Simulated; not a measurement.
# Te₂Mo: a line through an energy map

How does the energy of Te2Mo (P6_3/mmc, No. 194; 6 atoms in the cell) vary with equal normal strain along x and y, at amplitude of mode 4 (31 cm⁻¹) = −0.402 Å?

Program: an electronic-structure code. Level of theory: DFT PBE+D3(BJ), scalar-relativistic, plane waves, PAW. These are calculated values, not measurements.

1 further run of the same task is left out (set aside as unsound or not needed). Runs told in other sessions of the task aren't counted.

## (1) The starting structure

It takes space group P6_3/mmc (No. 194, hexagonal). Conventional cell: a = 3.496 Å, b = 3.496 Å, c = 13.703 Å, α = 90.00°, β = 90.00°, γ = 120.00°. Around Te (site symmetry 3m) lie 3 Mo at 2.72 Å. Mo (site symmetry -6m2) is surrounded by 6 Te at 2.72 Å.

Coordinates:

```
Te Mo
1.0
     3.49649    0.00000    0.00000
    -1.74824    3.02805    0.00000
     0.00000    0.00000   13.70320
Te Mo
4 2
Direct
  0.33333 0.66667 0.61737
  0.66667 0.33333 0.11737
  0.33333 0.66667 0.88263
  0.66667 0.33333 0.38263
  0.33333 0.66667 0.25000
  0.66667 0.33333 0.75000
```

It is the result of an earlier relaxation at this level (volume 24.18 Å³/atom; gap on the mesh: 0.68 eV).

## (2) The scan

The energy is mapped over a normal mode and a strain (zone-centre modes of the cell shown) (x along [1 0 0], y along [1 2 0], z along [0 0 1] of the conventional cell).

First coordinate, amplitude of mode 4 (31 cm⁻¹), largest displacement in the unstrained cell: 7 values from −0.603 Å. Second coordinate, equal normal strain along x and y: 7 values from −4.00 %.

Nothing else is relaxed (the pattern is fixed in fractional coordinates). Energies count from the relaxed high-symmetry cell. Points are written as (first, second).

The modes come from a phonon run on the reference cell, made beforehand.

The patterns, per unit of each coordinate (Å):

| atom | x1 | y1 | z1 |
| --- | --- | --- | --- |
| Te1 | 1.000 | 0.000 | 0.000 |
| Te2 | -1.000 | 0.000 | 0.000 |
| Te3 | 1.000 | 0.000 | 0.000 |
| Te4 | -1.000 | 0.000 | 0.000 |
| Mo5 | -0.989 | 0.000 | 0.000 |
| Mo6 | 0.989 | 0.000 | 0.000 |

## (3) Grid point (−0.402 Å, −4.00 %)

The input, input.yaml:

```yaml
crystal:
  lattice:
    - [3.3566263142, 0.0, 0.0]
    - [-1.6783131571, 2.9069236591, 0.0]
    - [0.0, 0.0, 13.7031983276]
  atoms:
    - { symbol: Te, position: [0.2183607496, 0.6666666667, 0.6173688251] }
    - { symbol: Te, position: [0.7816392504, 0.3333333333, 0.1173688251] }
    - { symbol: Te, position: [0.2183607496, 0.6666666667, 0.8826311749] }
    - { symbol: Te, position: [0.7816392504, 0.3333333333, 0.3826311749] }
    - { symbol: Mo, position: [0.4470337545, 0.6666666667, 0.25] }
    - { symbol: Mo, position: [0.5529662455, 0.3333333333, 0.75] }
basis:
  ecutwfc: 420
kpoints:
  mp_grid: { grid: [9, 9, 2] }
hamiltonian:
  xc: pbe
  pseudopotentials: { kind: paw, paw: { folder: soft_1 } }
  dispersion: d3bj
scf:
  occupations: { method: gaussian, width: 0.05 }
output:
  forces: true
  stress: true
  eigenvalues: true
  write_density: true
  write_potential: true
  elf: true
  volumetric_format: npy
```

The run is started by

```bash
$ dft run input.yaml --threads 2 --pin off --max-ram 4096MiB --backend cpu --events-out ev --progress --plain --runs-dir out
```

Output:

```text
Warning: RAYON_NUM_THREADS=2 ignored (pool sized by the plan → 2); use --threads N
Engine: dft, aarch64-unknown-linux-gnu
Pseudopotentials: kind: paw
Pseudopotential: Te, paw, valence charge 16, recommended cutoff 420 eV (normal), <dir>
Pseudopotential: Mo, paw, valence charge 14, recommended cutoff 420 eV (normal), <dir>
Functional definition: PBE
  parameter kappa = 0.804
  parameter beta = 0.06672455060314922
  exchange = pbe_x(kappa = kappa, mu = beta*pi^2/3)
  correlation = pbe_c(beta = beta)
Crystal: 6 atoms, lattice volume = 133.708 Å³
Basis set: ecut = 420 eV, 2661 PW (Γ), exchange–correlation on 48×48×192 points (8 copies of the dense FFT grid, shifted against one another)
Bands: 56, of which v1, the nominal top of the filled ones, is band 46 counted from 1 (45 counted from 0)
Symmetry: 4 space group operations
Space group: P21/m (ITA 11), of the structure as read, at distance tolerance 5.1e-5 Å
k-points: 82 of 162
Non-local potential: Te, projectors of the file, l = 0: 2, l = 1: 2, l = 2: 2, l = 3: 1
Non-local potential: Mo, projectors of the file, l = 0: 3, l = 1: 2, l = 2: 2, l = 3: 1
PAW form: soft (Blöchl's): semilocal exchange-correlation on the pseudo side does not see the compensation charge
PAW one-centre angular grid: Te, 590 points (default); XC on 64 Gauss nodes
PAW one-centre angular grid: Mo, 590 points (default); XC on 64 Gauss nodes
Initial density: superposition of atomic densities (chi_scale 0.1, normalization cell, long waves kept (reshape's long-wave potential 0.01 eV rms))
Initial wavefunctions: pseudopotential atomic-orbital guess
Functional: x = pbe(κ = 0.804, μ = 0.2195149727645171), c = pbe(β = 0.06672455060314922)
SCF iter   1: F=—  HF=-37837.770583 eV  |F-HF|=—  |Δ(HF+E_count)|=         —  Δρ=5.10e-2  dr2=4.47e0  ethr=3.10e-3  ⟨swp⟩=7.9  Hψ=18734  notcnv=0  defer=3
preconditioner: auto → Resta (q_TF=auto, 2.563 Å⁻¹)  ε∞=6.4  [insulator: Δε(μ)=0.728 eV  Ē_g=8.281 eV  σ=0.050 eV  W_gap=1.00  n_scr=52 (ndim 8)  ℏωp=19.3 eV  f_vac=0.000  D(μ)=0.00/eV (n_scr^D=0)  ε∞_Penn≈6.4]
SCF iter   2: F=—  HF=-37836.863761 eV  |F-HF|=—  |Δ(HF+E_count)|=   9.07e-1  Δρ=2.77e-2  dr2=1.25e0  ethr=3.10e-3  ⟨swp⟩=2.0  Hψ=6553  notcnv=0  defer=215
SCF iter   3: F=—  HF=-37836.551193 eV  |F-HF|=—  |Δ(HF+E_count)|=   3.13e-1  Δρ=4.02e-3  dr2=1.89e-2  ethr=1.36e-3  ⟨swp⟩=2.6  Hψ=6828  notcnv=0  defer=215
SCF iter   4: F=—  HF=-37836.552277 eV  |F-HF|=—  |Δ(HF+E_count)|=   1.08e-3  Δρ=9.98e-4  dr2=2.01e-3  ethr=2.05e-5  ⟨swp⟩=2.4  Hψ=7168  notcnv=0  defer=215
SCF iter   5: F=—  HF=-37836.552428 eV  |F-HF|=—  |Δ(HF+E_count)|=   1.52e-4  Δρ=3.12e-4  dr2=2.03e-4  ethr=2.18e-6  ⟨swp⟩=2.0  Hψ=5955  notcnv=0  defer=215
SCF iter   6: F=—  HF=-37836.552463 eV  |F-HF|=—  |Δ(HF+E_count)|=   3.45e-5  Δρ=9.90e-5  dr2=2.00e-5  ethr=2.20e-7  ⟨swp⟩=2.0  Hψ=5431  notcnv=0  defer=215
SCF iter   7: F=—  HF=-37836.552481 eV  |F-HF|=—  |Δ(HF+E_count)|=   1.80e-5  Δρ=2.18e-5  dr2=6.40e-7  ethr=2.17e-8  ⟨swp⟩=2.0  Hψ=5872  notcnv=0  defer=215
SCF iter   8: F=-37836.552481 eV  HF=-37836.552481 eV  |F-HF|=2.20e-9  |Δ(HF+E_count)|=   3.23e-7  Δρ=6.50e-6  dr2=5.98e-8  ethr=1.09e-10  ⟨swp⟩=16.9  Hψ=35641  notcnv=0
SCF 1 converged in 8 iterations: F = -37836.552481 eV  dr2 = 5.98e-8
SCF converged after 8 iterations
Free energy (F): -37836.552481 eV
Harris-Foulkes:  -37836.552481 eV  (|F-HF|=2.20e-9)
Internal energy: -37836.552481 eV  (E = F + TS)
E sigma→0 (E₀):  -37836.552481 eV
Fermi energy:    14.885388 eV
--- Per-component energies (eV) ---
  E_band       = -963.935842
  E_kinetic    = 1551.632868
  E_local      = -8063.179066  (includes V_loc(G=0)·N_el)
  E_nonlocal   = 567.337124
  E_hartree    = 3873.843967
  E_xc         = -848.655030
  E_vxc        = -855.987990  (∫ρ·V_xc dr)
  E_paw        = -25114.039531  (= ΣΔE_a)
  E_vpaw       = -1911.415869  (= ΣTr[D̂ρ^β])
  E_aug_tail   = 0.000469  (compensation charges beyond the density's cutoff)
  E_ewald      = -9799.883688
  E_disp       = -3.609593  (pairwise vdW)
  E_smearing   = -0.000000  (= −TS)
  E_closure    = 0.000000  (closes the sum)
  Σ components = -37836.552481   (vs F -37836.552481, Δ=0.00e0)
--- Forces (eV/Å), atoms counted from 1 ---
  atom   1  Te     0.16800226     0.09134351    -0.61468944
  atom   2  Te    -0.16800226    -0.09134351    -0.61468944
  atom   3  Te     0.16800226     0.09134351     0.61468944
  atom   4  Te    -0.16800226    -0.09134351     0.61468944
  atom   5  Mo    -0.10290049    -0.04663942     0.00000000
  atom   6  Mo     0.10290049     0.04663942     0.00000000
  max |Σ_I F_I| component: 1.11e-16 eV/Å
--- Stress (GPa, compression-positive) ---
       10.400569       0.334637       0.000000
        0.334637      10.916079       0.000000
        0.000000       0.000000       9.351995
  P = ⅓ Tr σ = 10.2229 GPa (102.229 kbar)
--- Band table (eV; the first three rows and the last of 82) ---
  k-point 0: bands = ["-46.1225", "-46.1225", "-22.2669", "-22.2661", "-22.2624", "-22.2622", "-22.2528", "-22.2523", "-22.2506", "-22.2503", "-22.1946", "-22.1896", "-22.1862", "-22.1858", "-22.1818", "-22.1763", "-22.1756", "-22.1756", "-22.1748", "-22.1708", "-22.1666", "-22.1622", "-20.3992", "-20.3992", "-20.1021", "-20.1020", "-20.0968", "-20.0968", "0.7697", "1.2408", "1.5943", "2.3126", "7.9842", "9.6117", "10.6966", "12.8115", "12.8140", "12.8280", "12.8417", "12.9530", "13.6513", "13.6824", "13.6987", "13.7008", "14.0780", "14.3875", "17.9166", "17.9827", "18.1697", "18.1961", "18.2891", "18.3452", "18.5018", "18.6171", "21.1052", "21.5113"]
  k-point 1: bands = ["-46.1225", "-46.1225", "-22.2665", "-22.2665", "-22.2623", "-22.2623", "-22.2525", "-22.2525", "-22.2505", "-22.2505", "-22.1925", "-22.1925", "-22.1861", "-22.1861", "-22.1790", "-22.1790", "-22.1754", "-22.1754", "-22.1729", "-22.1729", "-22.1640", "-22.1640", "-20.3992", "-20.3992", "-20.1020", "-20.1020", "-20.0968", "-20.0968", "0.9288", "0.9288", "2.0239", "2.0239", "8.5761", "8.5761", "11.9711", "11.9711", "12.8209", "12.8209", "12.8282", "12.8282", "13.6698", "13.6698", "13.6977", "13.6977", "14.2948", "14.2948", "17.9969", "17.9969", "18.0648", "18.0648", "18.4486", "18.4486", "18.4984", "18.4984", "21.4216", "21.4216"]
  k-point 2: bands = ["-46.1204", "-46.1204", "-22.2653", "-22.2645", "-22.2583", "-22.2582", "-22.2555", "-22.2549", "-22.2466", "-22.2465", "-22.1958", "-22.1913", "-22.1880", "-22.1871", "-22.1850", "-22.1809", "-22.1769", "-22.1766", "-22.1730", "-22.1689", "-22.1645", "-22.1599", "-20.3861", "-20.3861", "-20.1261", "-20.1261", "-20.1048", "-20.1048", "0.9774", "1.4475", "1.7531", "2.4513", "8.2090", "9.8264", "10.6446", "12.3806", "12.4328", "12.8835", "12.9936", "13.0022", "13.0500", "13.4268", "13.4348", "13.5787", "14.2489", "14.4755", "17.2367", "17.2628", "17.4676", "17.4765", "17.9481", "17.9996", "18.1972", "18.2573", "21.4090", "22.1818"]
  k-point 81: bands = ["-46.1058", "-46.1058", "-22.2765", "-22.2765", "-22.2506", "-22.2506", "-22.2382", "-22.2382", "-22.2258", "-22.2258", "-22.2092", "-22.2092", "-22.2024", "-22.2024", "-22.1899", "-22.1899", "-22.1791", "-22.1791", "-22.1606", "-22.1606", "-22.1446", "-22.1446", "-20.2983", "-20.2983", "-20.2973", "-20.2973", "-20.1503", "-20.1503", "3.1470", "3.1470", "3.6130", "3.6130", "8.9898", "8.9898", "9.5413", "9.5413", "10.7559", "10.7559", "11.6633", "11.6633", "12.3030", "12.3030", "13.1082", "13.1082", "14.1242", "14.1242", "15.8274", "15.8274", "16.4728", "16.4728", "17.2875", "17.2875", "18.1679", "18.1679", "20.0436", "20.0436"]
```

Run time: 18 s. Hardware: 2 threads of Arm Neoverse V2, shared host; peak memory 0.67 GiB.

Density in a lattice plane of the grid's cell (edges 3.36 and 13.70 Å, at 0.333 of the third edge), which holds Te and Mo.

Values in e/Å³, 12 rows by 6 columns:
```
0.45 0.39 0.19 0.10 0.11 0.25
0.40 0.39 0.35 0.41 0.38 0.36
0.21 0.26 2.29 6.86 5.89 0.87
0.40 0.39 0.35 0.38 0.36 0.36
0.45 0.39 0.19 0.10 0.11 0.25
0.10 0.06 0.04 0.06 0.11 0.13
0.93 0.21 0.15 0.52 3.73 6.14
0.65 0.29 0.24 0.48 1.37 2.08
0.25 0.53 0.70 0.33 0.21 0.20
0.66 0.29 0.24 0.48 1.56 2.39
0.93 0.21 0.15 0.52 3.77 6.21
0.10 0.06 0.04 0.06 0.10 0.13
```
Columns run along the first of these edges and rows up along the second, over one cell in 6 and 12 even steps from the bottom left corner. Atoms in the plane (fractional): Te at (0.78, 0.12), Te at (0.78, 0.38), Mo at (0.55, 0.75).

ELF in the same plane.

Values, 12 rows by 6 columns:
```
0.57 0.57 0.41 0.12 0.17 0.50
0.53 0.54 0.37 0.21 0.23 0.49
0.30 0.21 0.59 0.49 0.66 0.36
0.54 0.55 0.38 0.20 0.22 0.50
0.57 0.57 0.41 0.12 0.17 0.50
0.18 0.10 0.05 0.13 0.34 0.31
0.49 0.44 0.27 0.56 0.26 0.15
0.49 0.43 0.29 0.56 0.33 0.26
0.19 0.25 0.33 0.19 0.21 0.22
0.49 0.42 0.28 0.55 0.32 0.25
0.49 0.44 0.27 0.56 0.26 0.15
0.16 0.09 0.04 0.11 0.32 0.29
```
Columns run along the first of these edges and rows up along the second, over one cell in 6 and 12 even steps from the bottom left corner. Atoms in the plane (fractional): Te at (0.78, 0.12), Te at (0.78, 0.38), Mo at (0.55, 0.75).

Both are smooth fields of the valence electrons: close to the nuclei they are not physical.

The highest ELF values outside the cores: 0.76 beside Te, off the lines to its neighbours, 1.3 Å from Te; 0.62 on the Te–Mo line, 1.2 Å from Te.

Energy on the map's scale: 0.539 eV.

## (4) Grid point (−0.402 Å, −2.67 %)

Changes to input.yaml since step 3:

```diff
@@ -2,4 +2,4 @@
   lattice:
-    - [3.3566263142, 0.0, 0.0]
-    - [-1.6783131571, 2.9069236591, 0.0]
+    - [3.4031295745, 0.0, 0.0]
+    - [-1.7015647872, 2.9471966639, 0.0]
     - [0.0, 0.0, 13.7031983276]
@@ -26,5 +26 @@
   eigenvalues: true
-  write_density: true
-  write_potential: true
-  elf: true
-  volumetric_format: npy
```

The run is started by

```bash
$ dft run input.yaml --threads 2 --pin off --max-ram 4096MiB --backend cpu --events-out ev --progress --plain --runs-dir out
```

Output (excerpt; [...] marks lines left out):

```text
[...]
SCF converged after 8 iterations
Free energy (F): -37836.754105 eV
[...]
E sigma→0 (E₀):  -37836.754105 eV
Fermi energy:    14.388870 eV
[...]
--- Forces (eV/Å), atoms counted from 1 ---
  atom   1  Te     0.16130424     0.09218682    -0.32519234
  atom   2  Te    -0.16130424    -0.09218682    -0.32519234
  atom   3  Te     0.16130424     0.09218682     0.32519234
  atom   4  Te    -0.16130424    -0.09218682     0.32519234
  atom   5  Mo    -0.09619551    -0.04721884     0.00000000
  atom   6  Mo     0.09619551     0.04721884    -0.00000000
[...]
--- Stress (GPa, compression-positive) ---
        6.497593       0.333895      -0.000000
        0.333895       7.009246      -0.000000
       -0.000000      -0.000000       6.390660
  P = ⅓ Tr σ = 6.6325 GPa (66.325 kbar)
--- Band table (eV; the first three rows and the last of 82) ---
[...]
```

Run time: 14 s. Hardware: 2 threads of Arm Neoverse V2, shared host; peak memory 0.69 GiB.

That is 0.337 eV from the zero.

## (5) Point (−0.402 Å, −1.33 %)

Changes to input.yaml since step 4:

```diff
@@ -2,4 +2,4 @@
   lattice:
-    - [3.4031295745, 0.0, 0.0]
-    - [-1.7015647872, 2.9471966639, 0.0]
+    - [3.4499824835, 0.0, 0.0]
+    - [-1.7249912417, 2.9877724733, 0.0]
     - [0.0, 0.0, 13.7031983276]
```

The run is started by

```bash
$ dft run input.yaml --threads 2 --pin off --max-ram 4096MiB --backend cpu --events-out ev --progress --plain --runs-dir out
```

Output (excerpt; [...] marks lines left out):

```text
Warning: RAYON_NUM_THREADS=2 ignored (pool sized by the plan → 2); use --threads N
[...]
Pseudopotentials: kind: paw
Pseudopotential: Te, paw, valence charge 16, recommended cutoff 420 eV (normal), <dir>
Pseudopotential: Mo, paw, valence charge 14, recommended cutoff 420 eV (normal), <dir>
Functional definition: PBE
[...]
Crystal: 6 atoms, lattice volume = 141.249 Å³
Basis set: ecut = 420 eV, 2745 PW (Γ), exchange–correlation on 48×48×192 points (8 copies of the dense FFT grid, shifted against one another)
Bands: 56, of which v1, the nominal top of the filled ones, is band 46 counted from 1 (45 counted from 0)
Symmetry: 4 space group operations
Space group: P21/m (ITA 11), of the structure as read, at distance tolerance 5.2e-5 Å
k-points: 82 of 162
[...]
SCF iter   1: F=—  HF=-37838.213447 eV  |F-HF|=—  |Δ(HF+E_count)|=         —  Δρ=5.36e-2  dr2=5.53e0  ethr=3.10e-3  ⟨swp⟩=8.0  Hψ=18631  notcnv=0  defer=2
[...]
SCF iter   8: F=-37836.872718 eV  HF=-37836.872717 eV  |F-HF|=3.65e-8  |Δ(HF+E_count)|=   7.38e-7  Δρ=5.42e-6  dr2=4.49e-8  ethr=1.09e-10  ⟨swp⟩=12.3  Hψ=20317  notcnv=0
[...]
SCF converged after 8 iterations
Free energy (F): -37836.872718 eV
[...]
E sigma→0 (E₀):  -37836.872718 eV
Fermi energy:    13.919609 eV
[...]
--- Forces (eV/Å), atoms counted from 1 ---
  atom   1  Te     0.15433997     0.09275391    -0.05867608
  atom   2  Te    -0.15433997    -0.09275391    -0.05867608
  atom   3  Te     0.15433997     0.09275391     0.05867608
  atom   4  Te    -0.15433997    -0.09275391     0.05867608
  atom   5  Mo    -0.08964157    -0.04752207     0.00000000
  atom   6  Mo     0.08964157     0.04752207    -0.00000000
[...]
--- Stress (GPa, compression-positive) ---
        3.054175       0.330820      -0.000000
        0.330820       3.556161       0.000000
       -0.000000       0.000000       3.765654
  P = ⅓ Tr σ = 3.4587 GPa (34.587 kbar)
--- Band table (eV; the first three rows and the last of 82) ---
[...]
```

Run time: 14 s. Hardware: 2 threads of Arm Neoverse V2, shared host; peak memory 0.7 GiB.

Energy on the map's scale: 0.218 eV.

## (6) Changed: ecutwfc 250 eV

Changes to input.yaml since step 5:

```diff
@@ -13,3 +13,3 @@
 basis:
-  ecutwfc: 420
+  ecutwfc: "250 eV"
 kpoints:
@@ -24,3 +24,3 @@
   forces: true
+  eigenvalues: true
   stress: true
-  eigenvalues: true
```

The run is started by

```bash
$ dft run input.yaml --threads 2 --pin off --max-ram 4096MiB --backend cpu --events-out ev --progress --plain --runs-dir out
```

Output (excerpt; [...] marks lines left out):

```text
Warning: basis.ecutwfc = 250 eV is below the records' recommended 420 eV, and the density's cutoff is lower with it unless basis.ecutrho_ratio is high enough to keep the records' density cutoff: compare with a run at a higher cutoff
Warning: RAYON_NUM_THREADS=2 ignored (pool sized by the plan → 2); use --threads N
[...]
Pseudopotentials: kind: paw
Pseudopotential: Te, paw, valence charge 16, recommended cutoff 420 eV (normal), <dir>
Pseudopotential: Mo, paw, valence charge 14, recommended cutoff 420 eV (normal), <dir>
Functional definition: PBE
[...]
Crystal: 6 atoms, lattice volume = 141.249 Å³
Basis set: ecut = 250 eV, 1301 PW (Γ), exchange–correlation on 36×36×144 points (8 copies of the dense FFT grid, shifted against one another)
Bands: 56, of which v1, the nominal top of the filled ones, is band 46 counted from 1 (45 counted from 0)
Symmetry: 4 space group operations
Space group: P21/m (ITA 11), of the structure as read, at distance tolerance 5.2e-5 Å
k-points: 82 of 162
[...]
SCF iter   1: F=—  HF=-37834.731011 eV  |F-HF|=—  |Δ(HF+E_count)|=         —  Δρ=5.48e-2  dr2=5.80e0  ethr=3.10e-3  ⟨swp⟩=7.7  Hψ=17846  notcnv=0  defer=1
[...]
SCF iter   8: F=-37833.206992 eV  HF=-37833.206992 eV  |F-HF|=4.19e-8  |Δ(HF+E_count)|=   6.58e-7  Δρ=6.05e-6  dr2=6.37e-8  ethr=1.09e-10  ⟨swp⟩=11.3  Hψ=17983  notcnv=0
[...]
SCF converged after 8 iterations
Free energy (F): -37833.206992 eV
[...]
E sigma→0 (E₀):  -37833.206992 eV
Fermi energy:    13.933935 eV
[...]
--- Forces (eV/Å), atoms counted from 1 ---
  atom   1  Te     0.14909913     0.08482213    -0.17275888
  atom   2  Te    -0.14909913    -0.08482213    -0.17275888
  atom   3  Te     0.14909913     0.08482213     0.17275888
  atom   4  Te    -0.14909913    -0.08482213     0.17275888
  atom   5  Mo    -0.09513820    -0.04794578    -0.00000000
  atom   6  Mo     0.09513820     0.04794578     0.00000000
[...]
--- Stress (GPa, compression-positive) ---
        3.293359       0.315307       0.000000
        0.315307       3.809581       0.000000
        0.000000       0.000000       4.396246
  P = ⅓ Tr σ = 3.8331 GPa (38.331 kbar)
--- Band table (eV; the first three rows and the last of 82) ---
[...]
```

It took 7 s on 2 threads of Arm Neoverse V2, shared host; peak memory 0.48 GiB.

| run | ending | energy change | pressure (GPa) | gap (eV) | force (eV/Å) | cycles | time |
| --- | --- | --- | --- | --- | --- | --- | --- |
| step 5 | converged | 0 | 3.5 | 0.56 | 0.19 | 8 | 14 s |
| variant | converged | +611.0 meV/atom | 3.8 | 0.54 | 0.24 | 8 | 7 s |

Changing the cutoff moves the energy by +611.0 meV/atom, and the pressure goes from 3.5 to 3.8 GPa, the gap on the mesh goes from 0.56 to 0.54 eV and the largest force goes from 0.19 to 0.24 eV/Å. The lower cutoff gives the higher energy: the smaller basis describes the state less well. The log warns that the cutoff is under what these potentials recommend, so the shift is basis error. Cost: 7 s against 14 s. The variant is not converged in its settings.

## (7) Grid point (−0.402 Å, 0.00 %)

Changes to input.yaml since step 5:

```diff
@@ -2,4 +2,4 @@
   lattice:
-    - [3.4499824835, 0.0, 0.0]
-    - [-1.7249912417, 2.9877724733, 0.0]
+    - [3.4964857439, 0.0, 0.0]
+    - [-1.7482428719, 3.0280454782, 0.0]
     - [0.0, 0.0, 13.7031983276]
```

The run is started by

```bash
$ dft run input.yaml --threads 2 --pin off --max-ram 4096MiB --backend cpu --events-out ev --progress --plain --runs-dir out
```

Output (excerpt; [...] marks lines left out):

```text
Warning: RAYON_NUM_THREADS=2 ignored (pool sized by the plan → 2); use --threads N
[...]
Pseudopotentials: kind: paw
Pseudopotential: Te, paw, valence charge 16, recommended cutoff 420 eV (normal), <dir>
Pseudopotential: Mo, paw, valence charge 14, recommended cutoff 420 eV (normal), <dir>
Functional definition: PBE
[...]
Crystal: 6 atoms, lattice volume = 145.083 Å³
Basis set: ecut = 420 eV, 2835 PW (Γ), exchange–correlation on 48×48×192 points (8 copies of the dense FFT grid, shifted against one another)
Bands: 56, of which v1, the nominal top of the filled ones, is band 46 counted from 1 (45 counted from 0)
Symmetry: 4 space group operations
Space group: P21/m (ITA 11), of the structure as read, at distance tolerance 5.3e-5 Å
k-points: 82 of 162
[...]
SCF iter   1: F=—  HF=-37838.329702 eV  |F-HF|=—  |Δ(HF+E_count)|=         —  Δρ=5.48e-2  dr2=6.21e0  ethr=3.10e-3  ⟨swp⟩=8.1  Hψ=18646  notcnv=0  defer=3
[...]
SCF iter   8: F=-37836.915051 eV  HF=-37836.915051 eV  |F-HF|=4.45e-8  |Δ(HF+E_count)|=   9.03e-7  Δρ=6.04e-6  dr2=5.80e-8  ethr=1.09e-10  ⟨swp⟩=12.2  Hψ=21030  notcnv=0
[...]
SCF converged after 8 iterations
Free energy (F): -37836.915051 eV
[...]
E sigma→0 (E₀):  -37836.915051 eV
Fermi energy:    13.471878 eV
[...]
--- Forces (eV/Å), atoms counted from 1 ---
  atom   1  Te     0.14724459     0.09299563     0.18206538
  atom   2  Te    -0.14724459    -0.09299563     0.18206538
  atom   3  Te     0.14724459     0.09299563    -0.18206538
  atom   4  Te    -0.14724459    -0.09299563    -0.18206538
  atom   5  Mo    -0.08341116    -0.04758198     0.00000000
  atom   6  Mo     0.08341116     0.04758198     0.00000000
[...]
--- Stress (GPa, compression-positive) ---
        0.061246       0.325324       0.000000
        0.325324       0.549018       0.000000
        0.000000       0.000000       1.481808
  P = ⅓ Tr σ = 0.6974 GPa (6.974 kbar)
--- Band table (eV; the first three rows and the last of 82) ---
[...]
```

It took 15 s on 2 threads of Arm Neoverse V2, shared host; peak memory 0.71 GiB.

On the map this point reads 0.176 eV.

(Continued in part 2 of 2.)
